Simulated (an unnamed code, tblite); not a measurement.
# Mn tetrapyrazinoporphyrazine (C24H8MnN16): spin-state energies by level, part 3 of 4

Aim: set other spin states of Mn tetrapyrazinoporphyrazine (C24H8MnN16) against its quartet, on many levels of theory.

unnamed code, Gaussian basis; as each input shows. Earlier steps stand in the parts before.

### Step 13. Relaxing the doublet

in.yaml reads:

```yaml
crystal:
  periodic: [false, false, false]
  atoms:
    - {symbol: C, position_ang: [0.700227, 6.405563, -0.003164]}
    - {symbol: C, position_ang: [-0.726790, 6.402763, -0.002187]}
    - {symbol: N, position_ang: [-1.459644, 5.285972, -0.002125]}
    - {symbol: C, position_ang: [-0.717740, 4.165558, -0.002724]}
    - {symbol: C, position_ang: [0.700298, 4.168254, -0.002873]}
    - {symbol: N, position_ang: [1.437608, 5.291766, -0.003301]}
    - {symbol: C, position_ang: [1.126163, 2.779548, -0.002080]}
    - {symbol: N, position_ang: [2.395140, 2.397316, -0.000609]}
    - {symbol: C, position_ang: [2.765469, 1.138707, 0.000173]}
    - {symbol: N, position_ang: [1.943213, 0.003679, -0.001181]}
    - {symbol: C, position_ang: [2.768574, -1.127907, -0.000607]}
    - {symbol: N, position_ang: [2.404169, -2.388711, -0.002422]}
    - {symbol: C, position_ang: [1.135510, -2.773404, -0.003625]}
    - {symbol: N, position_ang: [0.001940, -1.965230, -0.002315]}
    - {symbol: C, position_ang: [-1.129292, -2.778161, -0.001676]}
    - {symbol: N, position_ang: [-2.398198, -2.395990, 0.000897]}
    - {symbol: C, position_ang: [-2.768380, -1.137195, 0.002004]}
    - {symbol: N, position_ang: [-1.946250, -0.002406, -0.000398]}
    - {symbol: C, position_ang: [-2.771858, 1.129496, 0.000369]}
    - {symbol: N, position_ang: [-2.407013, 2.390023, -0.000927]}
    - {symbol: C, position_ang: [-1.138621, 2.775260, -0.002111]}
    - {symbol: N, position_ang: [-0.005025, 1.966796, -0.002036]}
    - {symbol: C, position_ang: [-4.173291, 0.699093, 0.003722]}
    - {symbol: N, position_ang: [-5.288317, 1.437916, 0.005532]}
    - {symbol: C, position_ang: [-6.410424, 0.700173, 0.009335]}
    - {symbol: C, position_ang: [-6.408398, -0.718296, 0.011585]}
    - {symbol: N, position_ang: [-5.284368, -1.453087, 0.009513]}
    - {symbol: C, position_ang: [-4.171204, -0.711354, 0.005310]}
    - {symbol: C, position_ang: [-0.703096, -4.166878, -0.003039]}
    - {symbol: N, position_ang: [-1.440004, -5.290626, -0.001717]}
    - {symbol: C, position_ang: [-0.702323, -6.404311, -0.002017]}
    - {symbol: C, position_ang: [0.724636, -6.401135, -0.003466]}
    - {symbol: N, position_ang: [1.457041, -5.283983, -0.004608]}
    - {symbol: C, position_ang: [0.714888, -4.163835, -0.004467]}
    - {symbol: C, position_ang: [4.170234, -0.697676, 0.001794]}
    - {symbol: N, position_ang: [5.285194, -1.436606, 0.003038]}
    - {symbol: C, position_ang: [6.407246, -0.698888, 0.004484]}
    - {symbol: C, position_ang: [6.405343, 0.719555, 0.004170]}
    - {symbol: N, position_ang: [5.281462, 1.454471, 0.003082]}
    - {symbol: C, position_ang: [4.168157, 0.712711, 0.002166]}
    - {symbol: H, position_ang: [1.241725, 7.368236, -0.003421]}
    - {symbol: H, position_ang: [-1.272064, 7.363225, -0.001744]}
    - {symbol: H, position_ang: [-7.369921, 1.246552, 0.010989]}
    - {symbol: H, position_ang: [-7.366162, -1.267160, 0.015008]}
    - {symbol: H, position_ang: [-1.244091, -7.366889, -0.000928]}
    - {symbol: H, position_ang: [1.270835, -7.361210, -0.003490]}
    - {symbol: H, position_ang: [7.366608, -1.245006, 0.005391]}
    - {symbol: H, position_ang: [7.363064, 1.267985, 0.005222]}
    - {symbol: Mn, position_ang: [-0.001573, 0.000824, -0.001827]}
basis:
  gaussian: {orbitals: def2-SVP, fitting: {mean_field: def2-universal-jkfit}}
magnetization: {spin_polarized: true, initial_magnetization: 1}
hamiltonian: {xc: pbe, dispersion: d4}
scf: {lower_state_search: "off"}
output: {orbitals: {seedname: orbitals}}
relax: {f_tol: 0.03, max_steps: 70}
```

On the command line:

```sh
$ dft run in.yaml --threads 4 --pin off --events-out ev --progress --plain --max-ram 46080MiB --backend cuda --devices 0, --max-vram 37GiB
```

Output:

```text
Functional definition: PBE
  name "PBE"
  cite "Perdew, Burke & Ernzerhof, Phys. Rev. Lett. 77, 3865 (1996) doi:10.1103/PhysRevLett.77.3865"
  parent pbe
  parameter kappa = 0.804
  parameter beta = 0.06672455060314922
  exchange = pbe_x(kappa = kappa, mu = beta*pi^2/3)
  correlation = pbe_c(beta = beta)
these checks for a lower state are left out or cut short: stability, starts, cluster_reference, orbital_swaps, neighbouring_geometries, increment
3440 factors; integrals over basis functions are off by at most 2.0e-1 eV
mean field evaluation 1: about -80038.9770 eV, gradient 9.0e1 eV
mean field evaluation 2: about -79617.0224 eV, gradient 2.9e2 eV
mean field evaluation 4: about -79841.7523 eV, gradient 2.4e2 eV
mean field evaluation 8: about -80077.6780 eV, gradient 4.2e-1 eV
mean field evaluation 16: about -80077.7915 eV, gradient 4.3e-4 eV
mean field -80077.79146712 eV, -2942.8045577400 hartree, gradient 2.4e-6 eV, S^2 1.774106; 0 other end points of the search recorded, 0 dependent functions left out
the calculation of the forces begins
reference -80077.79156254 eV, -2942.8045612469 hartree; 145, 144 occupied and 486, 487 virtual orbitals, 3440 factors
relax step   1: F+E_penalty+E_count = -80080.54255659 eV  Δ(F+E_penalty+E_count) = +0.000e0 eV  max|allowed force component| = 3.500e-1 eV/Å  Δτ_max = 0.0000 Å  (124 SCF iters, accepted)
these checks for a lower state are left out or cut short: stability, starts, cluster_reference, orbital_swaps, neighbouring_geometries, increment
3440 factors; integrals over basis functions are off by at most 2.0e-1 eV
mean field -80077.80004063 eV, -2942.8048728107 hartree, gradient 8.4e-6 eV, S^2 1.769657; 0 other end points of the search recorded, 0 dependent functions left out
the calculation of the forces begins
reference -80077.80013605 eV, -2942.8048763175 hartree; 145, 144 occupied and 486, 487 virtual orbitals, 3440 factors
relax step   2: F+E_penalty+E_count = -80080.55267843 eV  Δ(F+E_penalty+E_count) = -1.012e-2 eV  max|allowed force component| = 1.971e-1 eV/Å  Δτ_max = 0.0061 Å  (63 SCF iters, accepted)
these checks for a lower state are left out or cut short: stability, starts, cluster_reference, orbital_swaps, neighbouring_geometries, increment
3440 factors; integrals over basis functions are off by at most 2.0e-1 eV
mean field evaluation 32: about -80077.7945 eV, gradient 6.1e-2 eV
mean field -80077.80555588 eV, -2942.8050754927 hartree, gradient 3.1e-6 eV, S^2 1.766456; 0 other end points of the search recorded, 0 dependent functions left out
the calculation of the forces begins
reference -80077.80565130 eV, -2942.8050789991 hartree; 145, 144 occupied and 486, 487 virtual orbitals, 3440 factors
relax step   3: F+E_penalty+E_count = -80080.55952978 eV  Δ(F+E_penalty+E_count) = -6.851e-3 eV  max|allowed force component| = 4.704e-2 eV/Å  Δτ_max = 0.0093 Å  (65 SCF iters, accepted)
these checks for a lower state are left out or cut short: stability, starts, cluster_reference, orbital_swaps, neighbouring_geometries, increment
3440 factors; integrals over basis functions are off by at most 2.0e-1 eV
mean field -80077.80599097 eV, -2942.8050914817 hartree, gradient 1.9e-6 eV, S^2 1.766256; 0 other end points of the search recorded, 0 dependent functions left out
the calculation of the forces begins
reference -80077.80608639 eV, -2942.8050949885 hartree; 145, 144 occupied and 486, 487 virtual orbitals, 3440 factors
relax step   4: F+E_penalty+E_count = -80080.55973116 eV  Δ(F+E_penalty+E_count) = -2.014e-4 eV  max|allowed force component| = 2.129e-2 eV/Å  Δτ_max = 0.0029 Å  (44 SCF iters, accepted)
Total energy: -80080.55982659 eV, -2942.9062930740 hartree
Atom 0 at     0.691356     6.405972    -0.002488 Å, force     0.011347    -0.013172    -0.014734 eV/Å
Atom 1 at    -0.730665     6.403566    -0.003585 Å, force     0.001460    -0.009437     0.014394 eV/Å
Atom 2 at    -1.462048     5.280930    -0.002483 Å, force     0.007421    -0.016503    -0.003371 eV/Å
Atom 3 at    -0.717430     4.166581    -0.001910 Å, force    -0.013855     0.021201    -0.000208 eV/Å
Atom 4 at     0.695684     4.168029    -0.001986 Å, force     0.000050     0.014589     0.000127 eV/Å
Atom 5 at     1.431869     5.288838    -0.002476 Å, force    -0.005635     0.015962     0.003383 eV/Å
Atom 6 at     1.122077     2.771720    -0.001260 Å, force     0.008834    -0.013499     0.000431 eV/Å
Atom 7 at     2.385910     2.396576    -0.000757 Å, force     0.001124    -0.008264    -0.000043 eV/Å
Atom 8 at     2.765247     1.133843    -0.000177 Å, force    -0.002268     0.011701    -0.000032 eV/Å
Atom 9 at     1.948235     0.001960    -0.000513 Å, force     0.001954     0.002993    -0.000592 eV/Å
Atom 10 at     2.769054    -1.126145    -0.000350 Å, force     0.010475     0.001826     0.000735 eV/Å
Atom 11 at     2.399266    -2.392090    -0.001167 Å, force     0.017744     0.000242    -0.000075 eV/Å
Atom 12 at     1.134990    -2.766407    -0.001400 Å, force    -0.013993    -0.001196     0.000535 eV/Å
Atom 13 at     0.004103    -1.949193    -0.000218 Å, force    -0.003083    -0.004842    -0.000634 eV/Å
Atom 14 at    -1.124907    -2.770273     0.000127 Å, force    -0.009198     0.013642     0.000584 eV/Å
Atom 15 at    -2.388733    -2.395123     0.001821 Å, force    -0.001429     0.008899    -0.000117 eV/Å
Atom 16 at    -2.768061    -1.132374     0.002597 Å, force     0.002276    -0.011948     0.000927 eV/Å
Atom 17 at    -1.951063    -0.000483     0.001139 Å, force    -0.002100    -0.003313    -0.000747 eV/Å
Atom 18 at    -2.771898     1.127622     0.001701 Å, force    -0.010579    -0.003118     0.000688 eV/Å
Atom 19 at    -2.402092     2.393534     0.000422 Å, force    -0.018619     0.000705    -0.000029 eV/Å
Atom 20 at    -1.137843     2.767856    -0.000846 Å, force     0.015472     0.001622     0.000290 eV/Å
Atom 21 at    -0.006941     1.950638    -0.000698 Å, force     0.003202     0.005090    -0.000335 eV/Å
Atom 22 at    -4.169456     0.702625     0.004227 Å, force     0.001450     0.002978    -0.000135 eV/Å
Atom 23 at    -5.285937     1.443592     0.005942 Å, force     0.015600    -0.007055     0.001968 eV/Å
Atom 24 at    -6.405800     0.708178     0.008703 Å, force    -0.000412    -0.001161    -0.007339 eV/Å
Atom 25 at    -6.403424    -0.713970     0.008769 Å, force     0.001823    -0.008489     0.009870 eV/Å
Atom 26 at    -5.284133    -1.450851     0.007370 Å, force    -0.009269     0.004696    -0.002450 eV/Å
Atom 27 at    -4.166096    -0.710727     0.004945 Å, force     0.003949     0.005896    -0.001096 eV/Å
Atom 28 at    -0.698522    -4.166578    -0.001194 Å, force    -0.000441    -0.014919    -0.000236 eV/Å
Atom 29 at    -1.434712    -5.287392    -0.001421 Å, force     0.005731    -0.015857    -0.000285 eV/Å
Atom 30 at    -0.694188    -6.404517    -0.002811 Å, force    -0.011197     0.013323     0.000720 eV/Å
Atom 31 at     0.727831    -6.402102    -0.003810 Å, force    -0.001660     0.009607    -0.000620 eV/Å
Atom 32 at     1.459215    -5.279468    -0.003547 Å, force    -0.007494     0.016361     0.000221 eV/Å
Atom 33 at     0.714582    -4.165128    -0.002234 Å, force     0.014306    -0.021286    -0.000149 eV/Å
Atom 34 at     4.166616    -0.701159     0.000797 Å, force    -0.001158    -0.003039    -0.000287 eV/Å
Atom 35 at     5.283084    -1.442150     0.001730 Å, force    -0.015262     0.007345    -0.004644 eV/Å
Atom 36 at     6.402974    -0.706758     0.002296 Å, force     0.000403     0.000988     0.017864 eV/Å
Atom 37 at     6.400620     0.715397     0.003922 Å, force    -0.001499     0.008658    -0.019458 eV/Å
Atom 38 at     5.281338     1.452302     0.002158 Å, force     0.009135    -0.005005     0.004481 eV/Å
Atom 39 at     4.163280     0.712195     0.000889 Å, force    -0.003629    -0.006054     0.000927 eV/Å
Atom 40 at     1.234120     7.367948    -0.004259 Å, force     0.003063    -0.004150     0.004261 eV/Å
Atom 41 at    -1.278704     7.362192    -0.002774 Å, force    -0.002840    -0.002377    -0.004135 eV/Å
Atom 42 at    -7.365751     1.253766     0.009879 Å, force    -0.002916    -0.002316     0.001517 eV/Å
Atom 43 at    -7.363051    -1.260760     0.011987 Å, force    -0.001039     0.002280    -0.003280 eV/Å
Atom 44 at    -1.236912    -7.366510    -0.003055 Å, force    -0.003318     0.004075    -0.000162 eV/Å
Atom 45 at     1.275834    -7.360737    -0.004967 Å, force     0.003182     0.002184     0.000170 eV/Å
Atom 46 at     7.362923    -1.252381     0.004660 Å, force     0.002446     0.002634    -0.004847 eV/Å
Atom 47 at     7.360272     1.262189     0.003245 Å, force     0.000515    -0.002628     0.005638 eV/Å
Atom 48 at    -0.001415     0.000726    -0.000241 Å, force    -0.000067     0.000129     0.000311 eV/Å
Dipole moment:    -0.000010    -0.000021     0.000334 e Å
Checks for a lower state left out: stability, starts, cluster_reference, orbital_swaps, neighbouring_geometries, increment
```

Wall time 45 s (1 × H100 (card shared with other runs) with 4 threads of AMD EPYC 7R13, shared host); peak host memory 1.3 GiB.

Along the way:

| step | energy from step 1 (eV) | largest force component (eV/Å) |
| --- | --- | --- |
| 1 | 0.0000 | 0.3500 |
| 2 | -0.0101 | 0.1971 |
| 3 | -0.0170 | 0.0470 |
| 4 | -0.0172 | 0.0213 |

Close pairs (by a distance rule), those that changed most:

| bond | before (Å) | after (Å) | change (Å) |
| --- | --- | --- | --- |
| N14–Mn49 | 1.966 | 1.950 | -0.016 |
| N22–Mn49 | 1.966 | 1.950 | -0.016 |
| C4–C21 | 1.453 | 1.461 | +0.008 |
| C13–C34 | 1.453 | 1.461 | +0.008 |
| C5–C7 | 1.453 | 1.460 | +0.007 |
| C15–C29 | 1.453 | 1.460 | +0.007 |
| N12–C13 | 1.326 | 1.319 | -0.007 |
| N20–C21 | 1.326 | 1.319 | -0.007 |

### Step 14. Doublet, GFN1-xTB

Tight binding, by tblite at 300 K electronic temperature and without a spin-polarisation term:

```python
tblite.interface.Calculator('GFN1-xTB', numbers, positions, charge=0, uhf=1).singlepoint()
```

Energy -2949.3395 eV.

### Step 15. Doublet, GFN2-xTB

Tight binding, by tblite at 300 K electronic temperature and without a spin-polarisation term:

```python
tblite.interface.Calculator('GFN2-xTB', numbers, positions, charge=0, uhf=1).singlepoint()
```

Energy -2862.3579 eV.

### Step 16. Doublet, PBE0-D4/def2-TZVP

in.yaml reads:

```yaml
crystal:
  periodic: [false, false, false]
  atoms:
    - {symbol: C, position_ang: [0.691356, 6.405972, -0.002488]}
    - {symbol: C, position_ang: [-0.730665, 6.403566, -0.003585]}
    - {symbol: N, position_ang: [-1.462048, 5.280930, -0.002483]}
    - {symbol: C, position_ang: [-0.717430, 4.166581, -0.001910]}
    - {symbol: C, position_ang: [0.695684, 4.168029, -0.001986]}
    - {symbol: N, position_ang: [1.431869, 5.288838, -0.002476]}
    - {symbol: C, position_ang: [1.122077, 2.771720, -0.001260]}
    - {symbol: N, position_ang: [2.385910, 2.396576, -0.000757]}
    - {symbol: C, position_ang: [2.765247, 1.133843, -0.000177]}
    - {symbol: N, position_ang: [1.948235, 0.001960, -0.000513]}
    - {symbol: C, position_ang: [2.769054, -1.126145, -0.000350]}
    - {symbol: N, position_ang: [2.399266, -2.392090, -0.001167]}
    - {symbol: C, position_ang: [1.134990, -2.766407, -0.001400]}
    - {symbol: N, position_ang: [0.004103, -1.949193, -0.000218]}
    - {symbol: C, position_ang: [-1.124907, -2.770273, 0.000127]}
    - {symbol: N, position_ang: [-2.388733, -2.395123, 0.001821]}
    - {symbol: C, position_ang: [-2.768061, -1.132374, 0.002597]}
    - {symbol: N, position_ang: [-1.951063, -0.000483, 0.001139]}
    - {symbol: C, position_ang: [-2.771898, 1.127622, 0.001701]}
    - {symbol: N, position_ang: [-2.402092, 2.393534, 0.000422]}
    - {symbol: C, position_ang: [-1.137843, 2.767856, -0.000846]}
    - {symbol: N, position_ang: [-0.006941, 1.950638, -0.000698]}
    - {symbol: C, position_ang: [-4.169456, 0.702625, 0.004227]}
    - {symbol: N, position_ang: [-5.285937, 1.443592, 0.005942]}
    - {symbol: C, position_ang: [-6.405800, 0.708178, 0.008703]}
    - {symbol: C, position_ang: [-6.403424, -0.713970, 0.008769]}
    - {symbol: N, position_ang: [-5.284133, -1.450851, 0.007370]}
    - {symbol: C, position_ang: [-4.166096, -0.710727, 0.004945]}
    - {symbol: C, position_ang: [-0.698522, -4.166578, -0.001194]}
    - {symbol: N, position_ang: [-1.434712, -5.287392, -0.001421]}
    - {symbol: C, position_ang: [-0.694188, -6.404517, -0.002811]}
    - {symbol: C, position_ang: [0.727831, -6.402102, -0.003810]}
    - {symbol: N, position_ang: [1.459215, -5.279468, -0.003547]}
    - {symbol: C, position_ang: [0.714582, -4.165128, -0.002234]}
    - {symbol: C, position_ang: [4.166616, -0.701159, 0.000797]}
    - {symbol: N, position_ang: [5.283084, -1.442150, 0.001730]}
    - {symbol: C, position_ang: [6.402974, -0.706758, 0.002296]}
    - {symbol: C, position_ang: [6.400620, 0.715397, 0.003922]}
    - {symbol: N, position_ang: [5.281338, 1.452302, 0.002158]}
    - {symbol: C, position_ang: [4.163280, 0.712195, 0.000889]}
    - {symbol: H, position_ang: [1.234120, 7.367948, -0.004259]}
    - {symbol: H, position_ang: [-1.278704, 7.362192, -0.002774]}
    - {symbol: H, position_ang: [-7.365751, 1.253766, 0.009879]}
    - {symbol: H, position_ang: [-7.363051, -1.260760, 0.011987]}
    - {symbol: H, position_ang: [-1.236912, -7.366510, -0.003055]}
    - {symbol: H, position_ang: [1.275834, -7.360737, -0.004967]}
    - {symbol: H, position_ang: [7.362923, -1.252381, 0.004660]}
    - {symbol: H, position_ang: [7.360272, 1.262189, 0.003245]}
    - {symbol: Mn, position_ang: [-0.001415, 0.000726, -0.000241]}
basis:
  gaussian: {orbitals: def2-TZVP, fitting: {mean_field: def2-universal-jkfit}, initial_orbitals: start.molden}
magnetization: {spin_polarized: true, initial_magnetization: 1}
hamiltonian: {xc: pbe0, dispersion: d4}
scf: {omitted_lower_state_checks: [starts]}
output: {orbitals: {seedname: orbitals}}
```

Launched as before.

Output, cut to the lines that bear on the results:

```text
Functional definition: PBE0
  name "PBE0"
  cite "Adamo & Barone, J. Chem. Phys. 110, 6158 (1999) doi:10.1063/1.478522"
  cite "Perdew, Burke & Ernzerhof, Phys. Rev. Lett. 77, 3865 (1996) doi:10.1103/PhysRevLett.77.3865"
  parent pbe
[...]
3440 factors; integrals over basis functions are off by at most 4.1e-1 eV
[...]
mean field -80133.61552273 eV, -2944.8560539448 hartree, gradient 6.4e-6 eV, S^2 1.756490; 0 other end points of the search recorded, 0 dependent functions left out
reference -80133.61559806 eV, -2944.8560567131 hartree; 145, 144 occupied and 1188, 1189 virtual orbitals, 3440 factors
Total energy: -80136.00264814 eV, -2944.9437791857 hartree
Checks for a lower state left out: starts
```

It took 2 min on 1 × H100 (card shared with other runs) with 4 threads of AMD EPYC 7R13, shared host; peak host memory 2.4 GiB.

Report: HOMO -6.12 eV, LUMO -3.89 eV (over both spins); ⟨S²⟩ 1.756 (pure: 0.75). Doubts: spin contamination.

### Step 17. Doublet, PBE-D4/def2-TZVP

Changes to in.yaml since step 16:

```diff
@@ -55,3 +55,3 @@
 magnetization: {spin_polarized: true, initial_magnetization: 1}
-hamiltonian: {xc: pbe0, dispersion: d4}
+hamiltonian: {xc: pbe, dispersion: d4}
 scf: {omitted_lower_state_checks: [starts]}
```

Same command.

Output, cut to the lines that bear on the results:

```text
Functional definition: PBE
  name "PBE"
  cite "Perdew, Burke & Ernzerhof, Phys. Rev. Lett. 77, 3865 (1996) doi:10.1103/PhysRevLett.77.3865"
  parent pbe
[...]
3440 factors; integrals over basis functions are off by at most 4.1e-1 eV
[...]
mean field -80134.06627567 eV, -2944.8726188099 hartree, gradient 6.6e-6 eV, S^2 1.759922; 0 other end points of the search recorded, 0 dependent functions left out
reference -80134.06637937 eV, -2944.8726226208 hartree; 145, 144 occupied and 1188, 1189 virtual orbitals, 3440 factors
Total energy: -80136.82011954 eV, -2944.9738207054 hartree
Checks for a lower state left out: starts
```

It took 30 s on 1 × H100 (card shared with other runs) with 4 threads of AMD EPYC 7R13, shared host; peak host memory 2.4 GiB.

HOMO -5.27 eV, LUMO -5.01 eV (over both spins); ⟨S²⟩ 1.760 (pure: 0.75). Doubts: spin contamination.

### Step 18. Doublet, r2SCAN-D4/def2-TZVP

Changes to in.yaml since step 17:

```diff
@@ -55,3 +55,3 @@
 magnetization: {spin_polarized: true, initial_magnetization: 1}
-hamiltonian: {xc: pbe, dispersion: d4}
+hamiltonian: {xc: r2scan, dispersion: d4}
 scf: {omitted_lower_state_checks: [starts]}
```

Launched as before.

Output, cut to the lines that bear on the results:

```text
Functional definition: r2SCAN
  name "r2SCAN"
  cite "Furness, Kaplan, Ning, Perdew & Sun, J. Phys. Chem. Lett. 11, 8208 (2020) doi:10.1021/acs.jpclett.0c02405"
  cite "Furness, Kaplan, Ning, Perdew & Sun, J. Phys. Chem. Lett. 11, 9248 (2020) doi:10.1021/acs.jpclett.0c03077"
  parent r2scan
[...]
3440 factors; integrals over basis functions are off by at most 4.1e-1 eV
[...]
mean field -80170.06488011 eV, -2946.1955431223 hartree, gradient 2.5e-6 eV, S^2 1.794359; 0 other end points of the search recorded, 0 dependent functions left out
reference -80170.06491564 eV, -2946.1955444280 hartree; 145, 144 occupied and 1188, 1189 virtual orbitals, 3440 factors
Total energy: -80170.88780358 eV, -2946.2257850021 hartree
Checks for a lower state left out: starts
```

It took 36 s on 1 × H100 (card shared with other runs) with 4 threads of AMD EPYC 7R13, shared host; peak host memory 2.7 GiB.

From the report: HOMO -5.31 eV, LUMO -4.59 eV (over both spins); ⟨S²⟩ 1.794 (pure: 0.75). Doubts: spin contamination.

### Step 19. Doublet, r2SCANh-D4/def2-TZVP

Changes to in.yaml since step 18:

```diff
@@ -55,3 +55,3 @@
 magnetization: {spin_polarized: true, initial_magnetization: 1}
-hamiltonian: {xc: r2scan, dispersion: d4}
+hamiltonian: {xc: {name: r2SCANh}, dispersion: d4}
 scf: {omitted_lower_state_checks: [starts]}
```

The command is unchanged.

Output, cut to the lines that bear on the results:

```text
Functional definition: r2SCANh
  name "r2SCANh"
  cite "Bursch, Neugebauer, Ehlert & Grimme, J. Chem. Phys. 156, 134105 (2022) doi:10.1063/5.0086040"
  cite "Furness, Kaplan, Ning, Perdew & Sun, J. Phys. Chem. Lett. 11, 8208 (2020) doi:10.1021/acs.jpclett.0c02405"
  cite "Furness, Kaplan, Ning, Perdew & Sun, J. Phys. Chem. Lett. 11, 9248 (2020) doi:10.1021/acs.jpclett.0c03077"
  parent r2scan
[...]
3440 factors; integrals over basis functions are off by at most 4.1e-1 eV
[...]
mean field -80166.10535687 eV, -2946.0500333272 hartree, gradient 6.7e-6 eV, S^2 1.783792; 0 other end points of the search recorded, 0 dependent functions left out
reference -80166.10538935 eV, -2946.0500345208 hartree; 145, 144 occupied and 1188, 1189 virtual orbitals, 3440 factors
Total energy: -80166.97610169 eV, -2946.0820326092 hartree
Checks for a lower state left out: starts
```

It took 73 s on 1 × H100 (card shared with other runs) with 4 threads of AMD EPYC 7R13, shared host; peak host memory 2.8 GiB.

From the report: HOMO -5.65 eV, LUMO -4.27 eV (over both spins); ⟨S²⟩ 1.784 (pure: 0.75). Doubts: spin contamination.

[end of part 3 of 4]
